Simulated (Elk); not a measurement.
# GaGe (F-43m) in Elk: further runs, part 2 of 3

Elk 11.2.3 (patched build).

## (3) Optical spectrum, revTPSS (atoms moved at random, drawn with an rms of 0.05 Å)

elk.in reads:

```
tasks
  0
  120
  121

xctype
  100 212 241

nxoapwlo
  1

rgkmax
  8.5

gmaxvr
  14.0

lmaxapw
  9

lmaxo
  8

nrmtscf
  1.5

nempty
  20

epsengy
  1e-05

maxscl
  80

stype
  3

swidth
  0.003674932

mixtype
  1

beta0
  0.15

metagga
  .true.

wplot
  200 100 0
  0.0 1.0

optcomp
  1 1
  2 2
  3 3

sppath
  './'

avec
  0.00000000000 5.47613151189 5.47613151189
  5.47613151189 0.00000000000 5.47613151189
  5.47613151189 5.47613151189 0.00000000000

atoms
  2
  'Ge.in'
  1
  -0.0029520000 -0.0046040000 0.0110890000   0.000 0.000 0.000
  'Ga.in'
  1
  0.2398280000 0.2683380000 0.2467390000   0.000 0.000 0.000

ngridk
  6 6 6
```

Ge.in reads:

```
 'Ge'                                       : spsymb
 'germanium'                                : spname
  -32.0000                                  : spzn
   132414.6196                              : spmass
  0.353553E-06    2.1900    46.1060    500    : rminsp, rmt, rmaxsp, nrmt
  12                                        : nstsp
   1   0   1   2.00000  T                   : nsp, lsp, ksp, occsp, spcore
   2   0   1   2.00000  T
   2   1   1   2.00000  T
   2   1   2   4.00000  T
   3   0   1   2.00000  T
   3   1   1   2.00000  T
   3   1   2   4.00000  T
   3   2   2   4.00000  F
   3   2   3   6.00000  F
   4   0   1   2.00000  F
   4   1   1   1.00000  F
   4   1   2   1.00000  F
   1                                        : apword
    0.1500   0  F                           : apwe0, apwdm, apwve
   0                                        : nlx
   5                                        : nlorb
   0   2                                    : lorbl, lorbord
    0.1500   0  F                           : lorbe0, lorbdm, lorbve
    0.1500   1  F
   1   2                                    : lorbl, lorbord
    0.1500   0  F                           : lorbe0, lorbdm, lorbve
    0.1500   1  F
   2   2                                    : lorbl, lorbord
    0.1500   0  F                           : lorbe0, lorbdm, lorbve
    0.1500   1  F
   2   2                                    : lorbl, lorbord
    0.1500   0  F                           : lorbe0, lorbdm, lorbve
   -1.0759   0  T
   0   2                                    : lorbl, lorbord
    0.1500   0  F                           : lorbe0, lorbdm, lorbve
   -0.4380   0  T
```

Ga.in reads:

```
 'Ga'                                       : spsymb
 'gallium'                                  : spname
  -31.0000                                  : spzn
   127097.2539                              : spmass
  0.359211E-06    2.1900    55.5610    500    : rminsp, rmt, rmaxsp, nrmt
  11                                        : nstsp
   1   0   1   2.00000  T                   : nsp, lsp, ksp, occsp, spcore
   2   0   1   2.00000  T
   2   1   1   2.00000  T
   2   1   2   4.00000  T
   3   0   1   2.00000  T
   3   1   1   2.00000  T
   3   1   2   4.00000  T
   3   2   2   4.00000  F
   3   2   3   6.00000  F
   4   0   1   2.00000  F
   4   1   1   1.00000  F
   1                                        : apword
    0.1500   0  F                           : apwe0, apwdm, apwve
   0                                        : nlx
   4                                        : nlorb
   0   2                                    : lorbl, lorbord
    0.1500   0  F                           : lorbe0, lorbdm, lorbve
    0.1500   1  F
   1   2                                    : lorbl, lorbord
    0.1500   0  F                           : lorbe0, lorbdm, lorbve
    0.1500   1  F
   2   2                                    : lorbl, lorbord
    0.1500   0  F                           : lorbe0, lorbdm, lorbve
    0.1500   1  F
   2   2                                    : lorbl, lorbord
    0.1500   0  F                           : lorbe0, lorbdm, lorbve
   -0.7036   0  T
```

Potentials or basis: LAPW.

On the command line:

```sh
$ OMP_NUM_THREADS=4 elk
```

INFO.OUT:

```text
┌─────────────────────────┐
│ Elk code version 11.2.3 │
└─────────────────────────┘

All units are atomic (Hartree, Bohr, etc.)

┌─────────────────────────────────────────────────┐
│ Ground-state run starting from atomic densities │
└─────────────────────────────────────────────────┘

Lattice vectors :
   0.000000000       5.476131512       5.476131512
   5.476131512       0.000000000       5.476131512
   5.476131512       5.476131512       0.000000000

Reciprocal lattice vectors :
 -0.5736883139      0.5736883139      0.5736883139
  0.5736883139     -0.5736883139      0.5736883139
  0.5736883139      0.5736883139     -0.5736883139

Unit cell volume      :    328.4366425
Brillouin zone volume :   0.7552452478

Muffin-tin inner radius fraction :   0.1000000000E-01

Nuclei treated as point charges

Species : 1 (Ge)
 parameters loaded from : Ge.in
 name : germanium
 nuclear charge    :   -32.00000000
 electronic charge :    32.00000000
 atomic mass :    132414.6196
 muffin-tin radius :    2.190000000
 number of radial points in muffin-tin :   1497
 inner part over the whole radius :   0.9937916514E-02
 number on inner part of muffin-tin    :    982
 approximate nuclear radius :   0.7637961215E-04
 number of mesh points to nuclear radius :    351
 atomic positions (lattice), magnetic fields (Cartesian) :
  1 :   0.00000000  0.00000000  0.00000000    0.00000000  0.00000000  0.00000000

Species : 2 (Ga)
 parameters loaded from : Ga.in
 name : gallium
 nuclear charge    :   -31.00000000
 electronic charge :    31.00000000
 atomic mass :    127097.2539
 muffin-tin radius :    2.190000000
 number of radial points in muffin-tin :   1497
 inner part over the whole radius :   0.9937916514E-02
 number on inner part of muffin-tin    :    982
 approximate nuclear radius :   0.7562051033E-04
 number of mesh points to nuclear radius :    350
[... 125 lines left out ...]
 Fermi                       :    -0.47665421612462
 sum of occupied eigenvalues :     -2456.6112647128
 electron kinetic            :      4227.3059252008
 core electron kinetic       :      3859.3084439752
 Coulomb                     :     -8161.6425802592
 Coulomb potential           :     -6248.6353150937
 nuclear-nuclear             :     -487.95852794967
 electron-nuclear            :     -9105.0653038001
 Madelung                    :     -5037.3249227124
 xc potential                :     -435.28187481995
 exchange                    :     -160.68800876645
 correlation                 :     -3.1672509724655
 electron entropic           :    -0.16307164590857E-02
 total energy                :     -4098.1935455138
[... 9 lines left out ...]
Charges :
 core                        :    36.00000000
 valence                     :    27.00000000
 interstitial                :    2.344154316
 muffin-tins (core leakage)
  species : 1 (Ge)
   atom 1                    :    31.98568993     (  0.1714496261E-02)
  species : 2 (Ga)
   atom 1                    :    28.67015576     (  0.2422134333E-03)
 total in muffin-tins        :    60.65584568
 total calculated charge     :    62.99255249
 total charge                :    63.00000000
 error                       :   0.7447512185E-02

RMS change in Kohn-Sham potential (target) :    4.171076431     (   1000000.000    )
Absolute change in total energy (target)   :    165.9046571     (  0.1000000000E-05)

[... 19 loops left out; their totals and residuals stand in TOTENERGY.OUT and RMSDVS.OUT ...]

┌──────────────────┐
│ Loop number : 22 │
└──────────────────┘

Energies :
 Fermi                       :     0.13860516712749
 sum of occupied eigenvalues :     -2323.4982048742
 electron kinetic            :      4136.4781528582
 core electron kinetic       :      3845.6413005993
 Coulomb                     :     -8024.0806014868
 Coulomb potential           :     -6259.9485113736
 nuclear-nuclear             :     -487.95852794967
 electron-nuclear            :     -8821.6684235408
 Madelung                    :     -4894.1063458000
 xc potential                :     -200.02784635876
 exchange                    :     -152.03759796165
 correlation                 :     -3.1091705899340
 electron entropic           :    -0.12865218887217E-02
 total energy                :     -4042.7505037021
[... 9 lines left out ...]
Charges :
 core                        :    36.00000000
 valence                     :    27.00000000
 interstitial                :    3.790888679
 muffin-tins (core leakage)
  species : 1 (Ge)
   atom 1                    :    29.99229390     (  0.1097639545E-02)
  species : 2 (Ga)
   atom 1                    :    29.21681742     (  0.2227508090E-02)
 total in muffin-tins        :    59.20911132
 total calculated charge     :    62.99671278
 total charge                :    63.00000000
 error                       :   0.3287224165E-02

RMS change in Kohn-Sham potential (target) :   0.3611721063E-03 (   1000000.000    )
Absolute change in total energy (target)   :   0.1461394277E-06 (  0.1000000000E-05)

Convergence targets achieved

┌──────────────────┐
│ Loop number : 23 │
└──────────────────┘

Energies :
 Fermi                       :     0.13860517360151
 sum of occupied eigenvalues :     -2323.4982020911
 electron kinetic            :      4136.4781532119
 core electron kinetic       :      3845.6413045357
 Coulomb                     :     -8024.0805952868
 Coulomb potential           :     -6259.9485125997
 nuclear-nuclear             :     -487.95852794967
 electron-nuclear            :     -8821.6684099584
 Madelung                    :     -4894.1063389870
 xc potential                :     -200.02784270334
 exchange                    :     -152.03759757253
 correlation                 :     -3.1091705865846
 electron entropic           :    -0.12865218750273E-02
 total energy                :     -4042.7504967559
[... 9 lines left out ...]
Charges :
 core                        :    36.00000000
 valence                     :    27.00000000
 interstitial                :    3.790888743
 muffin-tins (core leakage)
  species : 1 (Ge)
   atom 1                    :    29.99229392     (  0.1097639606E-02)
  species : 2 (Ga)
   atom 1                    :    29.21681734     (  0.2227508172E-02)
 total in muffin-tins        :    59.20911126
 total calculated charge     :    62.99671278
 total charge                :    63.00000000
 error                       :   0.3287224312E-02

┌──────────────────────────────┐
│ Self-consistent loop stopped │
└──────────────────────────────┘

Warning : core states of species 1 leak from the muffin-tin :   0.1097639606E-02

Warning : core states of species 2 leak from the muffin-tin :   0.2227508172E-02

Wrote STATE.OUT
```

stdout:

```text
┌─────────────────────────────────┐
│ Elk code version 11.2.3 started │
└─────────────────────────────────┘

Info(readinput): parameters set by metagga option
 lmaxi : 2
 gmaxvr :    16.00000000
 nrmtscf :    3.000000000
 msmgmt : 4
 epspot :    1000000.000
 epsengy :   0.1000000000E-05
 rminall :   0.1000000000E-04

┌──────────────────┐
│ Current task : 0 │
└──────────────────┘

Info(findsymcrys): atomic basis shift (lattice) :
  0.2952000000E-02  0.4604000000E-02  0.9889110000
See GEOMETRY.OUT for new atomic positions

Warning(gndstate): the potential of a meta-GGA goes by an approximate kinetic energy density
 and is not its energy's own derivative; forces lack the difference

Warning(rhonorm): total charge density incorrect for s.c. loop 1
 Calculated :    54.96325271
 Required   :    63.00000000

┌────────────────────┐
│ Current task : 120 │
└────────────────────┘

Info(writepmat):
 momentum matrix elements written to file PMAT.OUT

┌────────────────────┐
│ Current task : 121 │
└────────────────────┘

Info(dielectric):
 dielectric tensor written to EPSILON_ij.OUT
 optical conductivity written to SIGMA_ij.OUT
 for components
  i = 1, j = 1
  i = 2, j = 2
  i = 3, j = 3

┌──────────────────┐
│ Elk code stopped │
└──────────────────┘
```

Run time: 15 min. Hardware: 4 threads of Arm Neoverse N1, shared host; peak memory 0.37 GiB.

What came out:

```
Free energy                          : -110008.8453 eV
Band gap on the k mesh               : none (metal or under the smearing width)
Density of states at the Fermi level : 1.09 states/eV per cell
```

Dielectric function (mean over the directions given):
| energy (eV) | real part | imaginary part |
| --- | --- | --- |
| 0.27 | 43.31 | 90.92 |
| 0.82 | -2.78 | 10.97 |
| 1.50 | 10.53 | 16.35 |
| 2.18 | 4.25 | 3.92 |
| 2.86 | 15.90 | 4.91 |
| 3.54 | -5.18 | 57.19 |
| 4.22 | -6.19 | 5.36 |
| 4.90 | -1.80 | 4.23 |
| 5.58 | -0.18 | 5.31 |
| 6.26 | -4.20 | 6.94 |
| 6.94 | -3.82 | 3.40 |
| 7.62 | -2.70 | 1.80 |
| 8.30 | -1.83 | 0.57 |
| 8.98 | -0.71 | 0.84 |
| 9.66 | -0.48 | 1.02 |
| 10.34 | -0.53 | 0.72 |
| 11.02 | -0.61 | 0.57 |
| 11.70 | -0.29 | 0.49 |
| 12.38 | -0.02 | 0.30 |
| 13.06 | 0.15 | 0.28 |
| 13.74 | 0.08 | 0.46 |
| 14.42 | 0.13 | 0.24 |
| 15.10 | 0.26 | 0.17 |
| 15.78 | 0.31 | 0.18 |
| 16.46 | 0.48 | 0.14 |
| 17.14 | 0.47 | 0.13 |
| 17.82 | 0.56 | 0.13 |
| 18.50 | 0.61 | 0.21 |
| 19.18 | 0.56 | 0.21 |
| 19.86 | 0.60 | 0.16 |

Caveat: this program builds an approximate local potential for meta-GGAs, so gaps lie well below those of generalised Kohn-Sham codes, and volumes and moduli can be off by 1 to 2 % and 10 %; the basis isn't converged for spectra; spectra need much finer meshes, so this one isn't converged; independent-particle spectra lack excitons; the intraband (Drude) part of a metal's response may be missing; some core charge leaks from the spheres.

(Part 2 of 3 ends here.)
